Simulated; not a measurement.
# Ge: symmetry broken, then relaxed and further scans, part 4 of 4

The task, for Ge: break the symmetry and see whether a relaxation comes back and disturb the structure and relax it again.

DFT PBE, scalar-relativistic, plane waves, PAW. Earlier steps stand in the parts before.

### Step 17. Relaxing from there

input.yaml reads:

```yaml
crystal:
  lattice:
    - [-0.0241147828, -2.8727054013, -2.8624270209]
    - [-0.0032230726, 2.8577194733, -2.8474410929]
    - [5.8429156364, 0.0208917102, 0.0273378553]
  atoms:
    - { symbol: Ge, position: [0.4974560603, 0.4970412864, 0.0035555756] }
    - { symbol: Ge, position: [-0.0010671574, 0.0017237239, 0.49836105] }
    - { symbol: Ge, position: [0.001090941, 0.4991204888, 0.248938861] }
    - { symbol: Ge, position: [0.5025201561, 0.0021145009, 0.7491445135] }
basis:
  ecutwfc: 420
kpoints:
  mp_grid: { grid: [8, 8, 6] }
hamiltonian:
  xc: pbe
scf:
  occupations: { method: gaussian, width: 0.15 }
output:
  forces: true
  stress: true
  eigenvalues: true
relax:
  adjacent_minimum: "off"
  f_tol: 0.01
  max_steps: 80
  cell: { stress_tol: 0.1 }
```

Launch:

```sh
$ dft run input.yaml --threads 1 --pin off --max-ram 2560MiB --backend cpu --events-out ev --progress --plain --runs-dir out
```

What it wrote:

```text
Warning: RAYON_NUM_THREADS=1 ignored (pool sized by the plan → 1); use --threads N
Engine: dft, aarch64-unknown-linux-gnu
Pseudopotentials: kind: paw
Pseudopotential: Ge, paw, valence charge 14, recommended cutoff 420 eV (normal), Ge.paw
Functional definition: PBE
  parameter kappa = 0.804
  parameter beta = 0.06672455060314922
  exchange = pbe_x(kappa = kappa, mu = beta*pi^2/3)
  correlation = pbe_c(beta = beta)
Crystal: 4 atoms, lattice volume = 95.586 Å³
Basis set: ecut = 420 eV, 1873 PW (Γ), exchange–correlation on 60×54×80 points (8 copies of the dense FFT grid, shifted against one another)
Bands: 34, of which v1, the nominal top of the filled ones, is band 28 counted from 1 (27 counted from 0)
Symmetry: 1 space group operations
Space group: P1 (ITA 1), of the structure as read, at distance tolerance 4.6e-5 Å
k-points: 196 of 384 (time reversal used)
Non-local potential: Ge, projectors of the file, l = 0: 2, l = 1: 2, l = 2: 3, l = 3: 1
PAW form: soft (Blöchl's): semilocal exchange-correlation on the pseudo side does not see the compensation charge
PAW one-centre angular grid: Ge, 590 points (default); XC on 64 Gauss nodes
Initial density: superposition of atomic densities (neutral atoms: chi_scale 0, normalization atom), corrected by the library's trained network
Initial wavefunctions: pseudopotential atomic-orbital guess
Functional: x = pbe(κ = 0.804, μ = 0.2195149727645171), c = pbe(β = 0.06672455060314922)
SCF iter   1: F=—  HF=-17179.915644 eV  |F-HF|=—  |Δ(HF+E_count)|=         —  Δρ=1.55e-3  dr2=2.83e-3  ethr=1.77e-3  ⟨swp⟩=5.5  Hψ=24918  notcnv=0
preconditioner: auto → Kerker (q_TF=auto, 2.496 Å⁻¹)  [metal: Δε(μ)=0.036 eV  Ē_g=22.433 eV  σ=0.150 eV  W_gap=0.14  n_scr=28 (ndim 8)  ℏωp=28.4 eV  f_vac=0.091  D(μ)=0.20/eV (n_scr^D=0)]
SCF iter   2: F=—  HF=-17179.914417 eV  |F-HF|=—  |Δ(HF+E_count)|=   1.23e-3  Δρ=1.24e-3  dr2=1.81e-3  ethr=5.05e-6  ⟨swp⟩=2.0  Hψ=12176  notcnv=0
SCF iter   3: F=—  HF=-17179.914359 eV  |F-HF|=—  |Δ(HF+E_count)|=   5.82e-5  Δρ=6.99e-4  dr2=8.33e-4  ethr=3.23e-6  ⟨swp⟩=2.7  Hψ=11048  notcnv=0
SCF iter   4: F=—  HF=-17179.914645 eV  |F-HF|=—  |Δ(HF+E_count)|=   2.87e-4  Δρ=4.13e-4  dr2=7.68e-5  ethr=1.49e-6  ⟨swp⟩=2.0  Hψ=7949  notcnv=0
SCF iter   5: F=—  HF=-17179.914649 eV  |F-HF|=—  |Δ(HF+E_count)|=   3.44e-6  Δρ=6.89e-5  dr2=6.49e-6  ethr=1.37e-7  ⟨swp⟩=2.0  Hψ=11842  notcnv=0
SCF iter   6: F=—  HF=-17179.914704 eV  |F-HF|=—  |Δ(HF+E_count)|=   5.53e-5  Δρ=3.99e-5  dr2=7.30e-7  ethr=1.16e-8  ⟨swp⟩=2.0  Hψ=11324  notcnv=0
SCF iter   7: F=—  HF=-17179.914704 eV  |F-HF|=—  |Δ(HF+E_count)|=   1.21e-7  Δρ=1.96e-5  dr2=1.68e-7  ethr=1.30e-9  ⟨swp⟩=2.0  Hψ=11845  notcnv=0
SCF iter   8: F=-17179.914704 eV  HF=-17179.914704 eV  |F-HF|=7.25e-8  |Δ(HF+E_count)|=   1.16e-7  Δρ=9.61e-6  dr2=3.97e-8  ethr=1.79e-10  ⟨swp⟩=7.1  Hψ=24636  notcnv=0
SCF 1 converged in 8 iterations: F = -17179.914704 eV  dr2 = 3.97e-8
relax step   1: F+E_penalty+E_count = -17179.91470408 eV  Δ(F+E_penalty+E_count) = +0.000e0 eV  max|allowed force component| = 2.624e-1 eV/Å  Δτ_max = 0.0000 Å  P = +0.077 GPa  Ω = 95.586 Å³  (8 SCF iters, dr2 threshold 1.00e-7 eV, accepted)
Crystal: 4 atoms, lattice volume = 95.696 Å³
Basis set: ecut = 420 eV, 1883 PW (Γ), exchange–correlation on 60×54×80 points (8 copies of the dense FFT grid, shifted against one another)
Initial density: handed on by an earlier stage of this run
Initial wavefunctions: those handed on with the density
iter 1 solved again at ethr=4.16e-6 eV; its pass at ethr=3.10e-3 eV (dr2=2.33e-3 eV) is discarded
SCF iter   1: F=—  HF=-17179.928217 eV  |F-HF|=—  |Δ(HF+E_count)|=         —  Δρ=2.15e-3  dr2=2.30e-3  ethr=4.16e-6  ⟨swp⟩=2.0  Hψ=37678  notcnv=0
preconditioner: auto → Kerker (q_TF=auto, 2.495 Å⁻¹)  [metal: Δε(μ)=0.060 eV  Ē_g=22.434 eV  σ=0.150 eV  W_gap=0.22  n_scr=28 (ndim 8)  ℏωp=28.4 eV  f_vac=0.079  D(μ)=0.19/eV (n_scr^D=0)]
SCF iter   2: F=—  HF=-17179.928225 eV  |F-HF|=—  |Δ(HF+E_count)|=   8.18e-6  Δρ=1.28e-3  dr2=1.01e-3  ethr=4.11e-6  ⟨swp⟩=1.0  Hψ=6664  notcnv=0
SCF iter   3: F=—  HF=-17179.928218 eV  |F-HF|=—  |Δ(HF+E_count)|=   7.21e-6  Δρ=1.72e-4  dr2=3.10e-5  ethr=1.80e-6  ⟨swp⟩=2.0  Hψ=8169  notcnv=0
SCF iter   4: F=—  HF=-17179.928289 eV  |F-HF|=—  |Δ(HF+E_count)|=   7.14e-5  Δρ=5.28e-5  dr2=4.76e-6  ethr=5.54e-8  ⟨swp⟩=3.0  Hψ=12184  notcnv=0
SCF iter   5: F=—  HF=-17179.928291 eV  |F-HF|=—  |Δ(HF+E_count)|=   2.16e-6  Δρ=3.25e-5  dr2=1.24e-6  ethr=8.51e-9  ⟨swp⟩=2.0  Hψ=12156  notcnv=0
SCF iter   6: F=-17179.928291 eV  HF=-17179.928291 eV  |F-HF|=1.57e-7  |Δ(HF+E_count)|=   3.45e-7  Δρ=1.04e-5  dr2=1.62e-7  ethr=7.14e-10  ⟨swp⟩=5.2  Hψ=28573  notcnv=0
SCF 2 converged in 6 iterations: F = -17179.928291 eV  dr2 = 1.62e-7
relax step   2: F+E_penalty+E_count = -17179.92829127 eV  Δ(F+E_penalty+E_count) = -1.359e-2 eV  max|allowed force component| = 7.540e-2 eV/Å  Δτ_max = 0.0340 Å  P = -0.014 GPa  Ω = 95.696 Å³  energy of the carried Pulay correction = -1.735e-5 eV  (6 SCF iters, dr2 threshold 4.00e-7 eV, accepted)
Crystal: 4 atoms, lattice volume = 95.541 Å³
Basis set: ecut = 420 eV, 1875 PW (Γ), exchange–correlation on 60×54×80 points (8 copies of the dense FFT grid, shifted against one another)
iter 1 solved again at ethr=3.15e-7 eV; its pass at ethr=3.10e-3 eV (dr2=1.76e-4 eV) is discarded
SCF iter   1: F=—  HF=-17179.930454 eV  |F-HF|=—  |Δ(HF+E_count)|=         —  Δρ=6.24e-4  dr2=2.06e-4  ethr=3.15e-7  ⟨swp⟩=3.5  Hψ=36069  notcnv=0
preconditioner: auto → Kerker (q_TF=auto, 2.496 Å⁻¹)  [metal: Δε(μ)=0.079 eV  Ē_g=22.442 eV  σ=0.150 eV  W_gap=0.28  n_scr=28 (ndim 8)  ℏωp=28.4 eV  f_vac=0.078  D(μ)=0.20/eV (n_scr^D=0)]
SCF iter   2: F=—  HF=-17179.930509 eV  |F-HF|=—  |Δ(HF+E_count)|=   5.56e-5  Δρ=3.73e-4  dr2=9.44e-5  ethr=3.15e-7  ⟨swp⟩=1.0  Hψ=6664  notcnv=0
SCF iter   3: F=—  HF=-17179.930499 eV  |F-HF|=—  |Δ(HF+E_count)|=   9.68e-6  Δρ=5.64e-5  dr2=3.26e-6  ethr=1.69e-7  ⟨swp⟩=2.0  Hψ=8186  notcnv=0
SCF iter   4: F=—  HF=-17179.930500 eV  |F-HF|=—  |Δ(HF+E_count)|=   8.51e-7  Δρ=2.01e-5  dr2=5.13e-7  ethr=5.82e-9  ⟨swp⟩=2.0  Hψ=12127  notcnv=0
SCF iter   5: F=-17179.930500 eV  HF=-17179.930500 eV  |F-HF|=1.32e-8  |Δ(HF+E_count)|=   9.78e-8  Δρ=1.10e-5  dr2=1.68e-7  ethr=6.35e-10  ⟨swp⟩=5.1  Hψ=25732  notcnv=0
SCF 3 converged in 5 iterations: F = -17179.930500 eV  dr2 = 1.68e-7
relax step   3: F+E_penalty+E_count = -17179.93050041 eV  Δ(F+E_penalty+E_count) = -2.209e-3 eV  max|allowed force component| = 1.221e-3 eV/Å  Δτ_max = 0.0082 Å  P = +0.082 GPa  Ω = 95.541 Å³  energy of the carried Pulay correction = +7.148e-6 eV  (5 SCF iters, dr2 threshold 3.55e-7 eV, accepted)
Basis set: ecut = 420 eV, 1875 PW (Γ), exchange–correlation on 60×60×80 points (8 copies of the dense FFT grid, shifted against one another)
Initial wavefunctions: pseudopotential atomic-orbital guess (no wavefunctions were taken with the density)
iter 1 solved again at ethr=2.57e-7 eV; its pass at ethr=3.10e-3 eV (dr2=1.44e-4 eV) is discarded
SCF iter   1: F=—  HF=-17179.927967 eV  |F-HF|=—  |Δ(HF+E_count)|=         —  Δρ=3.10e-4  dr2=2.36e-6  ethr=2.57e-7  ⟨swp⟩=2.1  Hψ=38563  notcnv=0
preconditioner: auto → Kerker (q_TF=auto, 2.496 Å⁻¹)  [metal: Δε(μ)=0.083 eV  Ē_g=22.442 eV  σ=0.150 eV  W_gap=0.29  n_scr=28 (ndim 8)  ℏωp=28.4 eV  f_vac=0.078  D(μ)=0.20/eV (n_scr^D=0)]
SCF iter   2: F=—  HF=-17179.929896 eV  |F-HF|=—  |Δ(HF+E_count)|=   1.93e-3  Δρ=1.57e-4  dr2=5.81e-7  ethr=4.22e-9  ⟨swp⟩=2.1  Hψ=8837  notcnv=0
SCF iter   3: F=—  HF=-17179.930507 eV  |F-HF|=—  |Δ(HF+E_count)|=   6.11e-4  Δρ=1.46e-5  dr2=3.62e-8  ethr=1.04e-9  ⟨swp⟩=2.0  Hψ=8225  notcnv=0
SCF iter   4: F=—  HF=-17179.930512 eV  |F-HF|=—  |Δ(HF+E_count)|=   4.70e-6  Δρ=2.90e-6  dr2=1.56e-8  ethr=6.47e-11  ⟨swp⟩=2.0  Hψ=12002  notcnv=0
SCF iter   5: F=—  HF=-17179.930512 eV  |F-HF|=—  |Δ(HF+E_count)|=   1.62e-8  Δρ=1.48e-6  dr2=4.30e-9  ethr=2.79e-11  ⟨swp⟩=2.3  Hψ=9530  notcnv=0
SCF iter   6: F=-17179.930512 eV  HF=-17179.930512 eV  |F-HF|=0.00e0  |Δ(HF+E_count)|=   5.62e-9  Δρ=3.23e-7  dr2=1.46e-10  ethr=1.00e-12  ⟨swp⟩=3.0  Hψ=26661  notcnv=0
SCF 4 converged in 6 iterations: F = -17179.930512 eV  dr2 = 1.46e-10
relax step   4: F+E_penalty+E_count = -17179.93051204 eV  Δ(F+E_penalty+E_count) = -1.163e-5 eV  max|allowed force component| = 1.242e-3 eV/Å  Δτ_max = 0.0000 Å  P = +0.083 GPa  Ω = 95.541 Å³  stress off target by 1.00e-1 GPa  SCF on the basis re-selected at this cell (its energy is not comparable with the rows above)  (6 SCF iters)
basis re-selected at this cell: Δ(F+E_penalty+E_count) = -1.163e-5 eV, ΔP = +0.001 GPa vs the last step (what re-selecting the basis moved, of the pressure what is left beyond the Pulay correction that the steps carried, after the strain that the cell walked since its last selection, with what the two solves' SCF thresholds leave and, on support functions, any second-order correction that the steps lacked; it is no measure of the basis error at this ecutwfc). The dense FFT grid was sized anew with the basis: this SCF ran on 30×30×40 points, the steps before it on 30×27×40, so part of this shift can come from that change (see relax.cell in the input reference). This SCF's stress stands 1.00e-1 GPa from its target on what of the cell is left free (relax.cell.stress_tol is 1.00e-1 GPa) and its largest allowed force component is 1.24e-3 eV/Å (relax.f_tol is 1.00e-2 eV/Å): not within both, so this SCF does not close the relaxation
Crystal: 4 atoms, lattice volume = 95.667 Å³
iter 1 solved again at ethr=9.59e-9 eV; its pass at ethr=3.10e-3 eV (dr2=5.37e-6 eV) is discarded
SCF iter   1: F=—  HF=-17179.930465 eV  |F-HF|=—  |Δ(HF+E_count)|=         —  Δρ=6.10e-5  dr2=3.94e-6  ethr=9.59e-9  ⟨swp⟩=2.0  Hψ=29783  notcnv=0
preconditioner: auto → Kerker (q_TF=auto, 2.495 Å⁻¹)  [metal: Δε(μ)=0.086 eV  Ē_g=22.436 eV  σ=0.150 eV  W_gap=0.30  n_scr=28 (ndim 8)  ℏωp=28.4 eV  f_vac=0.079  D(μ)=0.20/eV (n_scr^D=0)]
SCF iter   2: F=—  HF=-17179.930530 eV  |F-HF|=—  |Δ(HF+E_count)|=   6.56e-5  Δρ=4.11e-5  dr2=2.18e-6  ethr=7.04e-9  ⟨swp⟩=1.0  Hψ=6664  notcnv=0
SCF iter   3: F=—  HF=-17179.930530 eV  |F-HF|=—  |Δ(HF+E_count)|=   3.63e-8  Δρ=9.42e-6  dr2=1.27e-7  ethr=3.90e-9  ⟨swp⟩=2.0  Hψ=8150  notcnv=0
SCF iter   4: F=—  HF=-17179.930531 eV  |F-HF|=—  |Δ(HF+E_count)|=   1.42e-7  Δρ=4.67e-6  dr2=1.38e-8  ethr=4.47e-11  ⟨swp⟩=4.2  Hψ=23974  notcnv=0
SCF iter   5: F=-17179.930531 eV  HF=-17179.930531 eV  |F-HF|=6.47e-9  |Δ(HF+E_count)|=   2.56e-9  Δρ=1.54e-6  dr2=2.46e-9  ethr=2.46e-11  ⟨swp⟩=3.6  Hψ=19294  notcnv=0
SCF 5 converged in 5 iterations: F = -17179.930531 eV  dr2 = 2.46e-9
relax step   5: F+E_penalty+E_count = -17179.93053064 eV  Δ(F+E_penalty+E_count) = -1.860e-5 eV  max|allowed force component| = 2.204e-4 eV/Å  Δτ_max = 0.0003 Å  P = +0.005 GPa  Ω = 95.667 Å³  energy of the carried Pulay correction = -1.976e-5 eV  (5 SCF iters, dr2 threshold 2.50e-8 eV, accepted)
iter 1 solved again at ethr=2.65e-7 eV; its pass at ethr=3.10e-3 eV (dr2=1.48e-4 eV) is discarded
SCF iter   1: F=—  HF=-17179.923147 eV  |F-HF|=—  |Δ(HF+E_count)|=         —  Δρ=5.23e-4  dr2=7.14e-6  ethr=2.65e-7  ⟨swp⟩=2.1  Hψ=38554  notcnv=0
preconditioner: auto → Kerker (q_TF=auto, 2.495 Å⁻¹)  [metal: Δε(μ)=0.087 eV  Ē_g=22.438 eV  σ=0.150 eV  W_gap=0.30  n_scr=28 (ndim 8)  ℏωp=28.4 eV  f_vac=0.079  D(μ)=0.20/eV (n_scr^D=0)]
SCF iter   2: F=—  HF=-17179.928689 eV  |F-HF|=—  |Δ(HF+E_count)|=   5.54e-3  Δρ=2.65e-4  dr2=1.38e-6  ethr=1.27e-8  ⟨swp⟩=2.2  Hψ=8281  notcnv=0
SCF iter   3: F=—  HF=-17179.930521 eV  |F-HF|=—  |Δ(HF+E_count)|=   1.83e-3  Δρ=3.07e-5  dr2=8.14e-8  ethr=2.46e-9  ⟨swp⟩=2.3  Hψ=8295  notcnv=0
SCF iter   4: F=—  HF=-17179.930545 eV  |F-HF|=—  |Δ(HF+E_count)|=   2.38e-5  Δρ=4.84e-6  dr2=3.36e-8  ethr=1.45e-10  ⟨swp⟩=2.0  Hψ=11998  notcnv=0
SCF iter   5: F=—  HF=-17179.930545 eV  |F-HF|=—  |Δ(HF+E_count)|=   1.26e-7  Δρ=2.53e-6  dr2=1.47e-8  ethr=5.99e-11  ⟨swp⟩=2.0  Hψ=11610  notcnv=0
SCF iter   6: F=-17179.930545 eV  HF=-17179.930545 eV  |F-HF|=4.15e-10  |Δ(HF+E_count)|=   1.24e-8  Δρ=4.37e-7  dr2=1.25e-10  ethr=1.00e-12  ⟨swp⟩=3.1  Hψ=26694  notcnv=0
SCF 6 converged in 6 iterations: F = -17179.930545 eV  dr2 = 1.25e-10
relax step   6: F+E_penalty+E_count = -17179.93054507 eV  Δ(F+E_penalty+E_count) = -1.443e-5 eV  max|allowed force component| = 2.175e-4 eV/Å  Δτ_max = 0.0000 Å  P = +0.005 GPa  Ω = 95.667 Å³  stress off target by 6.67e-3 GPa  SCF on the basis re-selected at this cell (its energy is not comparable with the rows above)  (6 SCF iters)
basis re-selected at this cell: Δ(F+E_penalty+E_count) = -1.443e-5 eV, ΔP = +0.000 GPa vs the last step (what re-selecting the basis moved, of the pressure what is left beyond the Pulay correction that the steps carried, after the strain that the cell walked since its last selection, with what the two solves' SCF thresholds leave and, on support functions, any second-order correction that the steps lacked; it is no measure of the basis error at this ecutwfc). This SCF's stress stands 6.67e-3 GPa from its target on what of the cell is left free (relax.cell.stress_tol is 1.00e-1 GPa) and its largest allowed force component is 2.17e-4 eV/Å (relax.f_tol is 1.00e-2 eV/Å): within both
SCF converged after 6 iterations
Free energy (F): -17179.930545 eV
Harris-Foulkes:  -17179.930545 eV  (|F-HF|=4.15e-10)
Internal energy: -17179.928268 eV  (E = F + TS)
E sigma→0 (E₀):  -17179.929407 eV
Entropy (-TS):   -0.002277 eV (-0.569 meV/atom)
Fermi energy:    7.854274 eV
--- Per-component energies (eV) ---
  E_band       = -631.399239
  E_kinetic    = 443.428444
  E_local      = -10038.463495  (includes V_loc(G=0)·N_el)
  E_nonlocal   = 1672.687568
  E_hartree    = 4398.869637
  E_xc         = -301.172463
  E_vxc        = -256.911764  (∫ρ·V_xc dr)
  E_paw        = -8078.465567  (= ΣΔE_a)
  E_vpaw       = -1249.880005  (= ΣTr[D̂ρ^β])
  E_aug_tail   = 0.001319  (compensation charges beyond the density's cutoff)
  E_ewald      = -5276.813712
  E_smearing   = -0.002277  (= −TS)
  E_closure    = 0.000000  (closes the sum)
  Σ components = -17179.930545   (vs F -17179.930545, Δ=0.00e0)
--- Forces (eV/Å), atoms counted from 1 ---
  atom   1  Ge     0.00006802    -0.00001112     0.00021748
  atom   2  Ge     0.00005415     0.00000505    -0.00004125
  atom   3  Ge    -0.00005846     0.00009121    -0.00006063
  atom   4  Ge    -0.00006370    -0.00008515    -0.00011560
  max |Σ_I F_I| component: 4.90e-9 eV/Å
--- Stress (GPa, compression-positive) ---
        0.006083      -0.000582       0.000084
       -0.000582       0.004628       0.001792
        0.000084       0.001792       0.004676
  P = ⅓ Tr σ = 0.0051 GPa (0.051 kbar)
--- Band table (eV; the first three rows and the last of 196) ---
  k-point 0: bands = ["-16.8929", "-16.8929", "-16.8631", "-16.8631", "-16.8627", "-16.8319", "-16.8309", "-16.8164", "-16.8164", "-16.7325", "-16.7325", "-16.6836", "-16.6836", "-16.6482", "-16.6481", "-16.6468", "-16.6400", "-16.6385", "-16.6020", "-16.6019", "-4.4997", "-0.8150", "-0.8148", "4.9726", "4.9730", "7.4062", "7.8627", "7.8631", "7.8751", "8.6747", "8.6753", "10.3862", "10.3944", "10.3947"]
  k-point 1: bands = ["-16.8911", "-16.8911", "-16.8666", "-16.8655", "-16.8654", "-16.8401", "-16.8275", "-16.8217", "-16.7876", "-16.7575", "-16.7122", "-16.7077", "-16.6650", "-16.6587", "-16.6448", "-16.6447", "-16.6416", "-16.6293", "-16.6048", "-16.6048", "-4.3920", "-1.8948", "0.4031", "5.0850", "5.0854", "6.0918", "7.4310", "7.4314", "8.4917", "9.1322", "9.1431", "10.0667", "10.9621", "10.9624"]
  k-point 2: bands = ["-16.8862", "-16.8862", "-16.8715", "-16.8715", "-16.8700", "-16.8574", "-16.8175", "-16.7997", "-16.7811", "-16.7558", "-16.7425", "-16.6920", "-16.6849", "-16.6508", "-16.6396", "-16.6357", "-16.6357", "-16.6242", "-16.6128", "-16.6127", "-4.0703", "-2.8099", "1.7288", "4.5935", "5.4178", "5.4182", "6.6622", "6.6626", "8.5800", "9.4570", "9.8142", "10.2976", "12.1317", "12.1319"]
  k-point 195: bands = ["-16.9044", "-16.9044", "-16.9044", "-16.9044", "-16.7815", "-16.7815", "-16.7815", "-16.7815", "-16.7386", "-16.7386", "-16.7386", "-16.7386", "-16.7119", "-16.7119", "-16.7119", "-16.7119", "-16.5908", "-16.5908", "-16.5908", "-16.5908", "-0.7395", "-0.7395", "-0.7395", "-0.7395", "4.2180", "4.2180", "4.2180", "4.2180", "11.9815", "11.9815", "11.9816", "11.9816", "12.5552", "12.5552"]
--- Relaxed structure (4 steps of the walk, 4 accepted, 2 SCFs on fresh bases) ---
  F+E_penalty+E_count = -17179.93054507 eV   max|allowed force component| = 2.175e-4 eV/Å   (the final SCF, on the basis selected at the relaxed cell)
  cell:  # Å, volume = 95.6667 Å³
    - [1.276275221558966e-5, -2.882710449521649, -2.8827080877614666]
    - [1.4712316189347333e-5, 2.8828215130451893, -2.8828196720302808]
    - [5.755890207833788, 3.6561124488379896e-5, 1.752522250398833e-5]
  atoms:
    - { symbol: Ge, position: [0.5000147511263676, 0.5000125798707657, -3.375779034075856e-6] }
    - { symbol: Ge, position: [-1.3837613188010333e-5, -1.2081348476865153e-5, 0.49999680809020325] }
    - { symbol: Ge, position: [1.3778763012756157e-5, 0.4999882243924225, 0.25000324920513955] }
    - { symbol: Ge, position: [0.4999853077238079, 1.1277085288807775e-5, 0.7500033185836913] }
```

Run time: 6.1 min. Hardware: 1 thread of Arm Neoverse V2, shared host; peak memory 0.69 GiB.

Relaxation path:

| step | E - E(step 1) (eV/cell) | largest force component (eV/Å) | pressure (GPa) | volume (Å³) |
| --- | --- | --- | --- | --- |
| 1 | 0.0000 | 0.2624 | 0.08 | 95.59 |
| 2 | -0.0136 | 0.0754 | -0.01 | 95.70 |
| 3 | -0.0158 | 0.0012 | 0.08 | 95.54 |
| 4 | -0.0158 | 0.0012 | 0.08 | 95.54 |
| 5 | -0.0158 | 0.0002 | 0.01 | 95.67 |
| 6 | -0.0158 | 0.0002 | 0.01 | 95.67 |

Step 1 is the start. Steps 4, 6 each repeat the geometry before them on a plane-wave basis chosen anew, so the energy can jump there without any move.

|  | before | after | change |
| --- | --- | --- | --- |
| a (Å) | 4.055 | 4.077 | +0.5 % |
| b (Å) | 4.034 | 4.077 | +1.1 % |
| c (Å) | 5.843 | 5.756 | -1.5 % |
| α (°) | 90.09 | 90.00 | -0.1 % |
| β (°) | 90.68 | 90.00 | -0.7 % |
| γ (°) | 90.21 | 90.00 | -0.2 % |
| volume (Å³/atom) | 23.90 | 23.92 | +0.1 % |
| shortest distance (Å) | 2.482 | 2.495 | +0.5 % |
| space group (0.01 Å) | P1 | I4_1/amd | changed |

### Step 18. Results

This closing draws on all 4 parts. Changes of volume or cell count from the first structure of part 1.

| quantity | value |
| --- | --- |
| cost of the disturbance (symmetry broken, then relaxed, step 3) | 642.4 meV/atom |
| end of the relaxation, from the reference (symmetry broken, then relaxed, step 3) | +140.2 meV/atom |
| final space group (symmetry broken, then relaxed, step 3) | P-1 (tolerance 0.05 Å; reference Fd-3m) |
| cost of the disturbance (test of stability by relaxation, step 14) | 4.0 meV/atom |
| end of the relaxation, from the reference (test of stability by relaxation, step 14) | -0.0 meV/atom |
| final space group (test of stability by relaxation, step 14) | Fd-3m (tolerance 0.05 Å; reference Fd-3m) |
| volume change (test of stability by relaxation, step 14) | +0.06 % |
| step 5, run with ecutrho_ratio 6, xc pbesol, ecutwfc left out (against step 4) | converged; the pressure goes from -0.7 to -2.9 GPa; the largest force goes from 4.14 to 4.01 eV/Å |
| step 7, run with mp_grid.grid [12, 12, 12], n_extra_bands 1 (against step 6) | -0.3 meV/atom |
| step 9, run with occupations.method fermi_dirac, occupations.width 1.0 (against step 8) | converged, 6 SCF cycles; not a sound result |
| step 16, run with occupations.method methfessel_paxton, occupations.width 0.2, preconditioner none (against step 15) | 0.0 meV/atom |

**Reading.** Symmetry broken, then relaxed, step 3: it ends 140.2 meV/atom above the reference, since the strained cell was held fixed. Symmetry broken, then relaxed, step 11: this part did not finish, so it gives no result. Test of stability by relaxation, step 14: the relaxation returns to the undisturbed structure, within 1.5 meV/atom: a sign of a true local minimum against this disturbance.
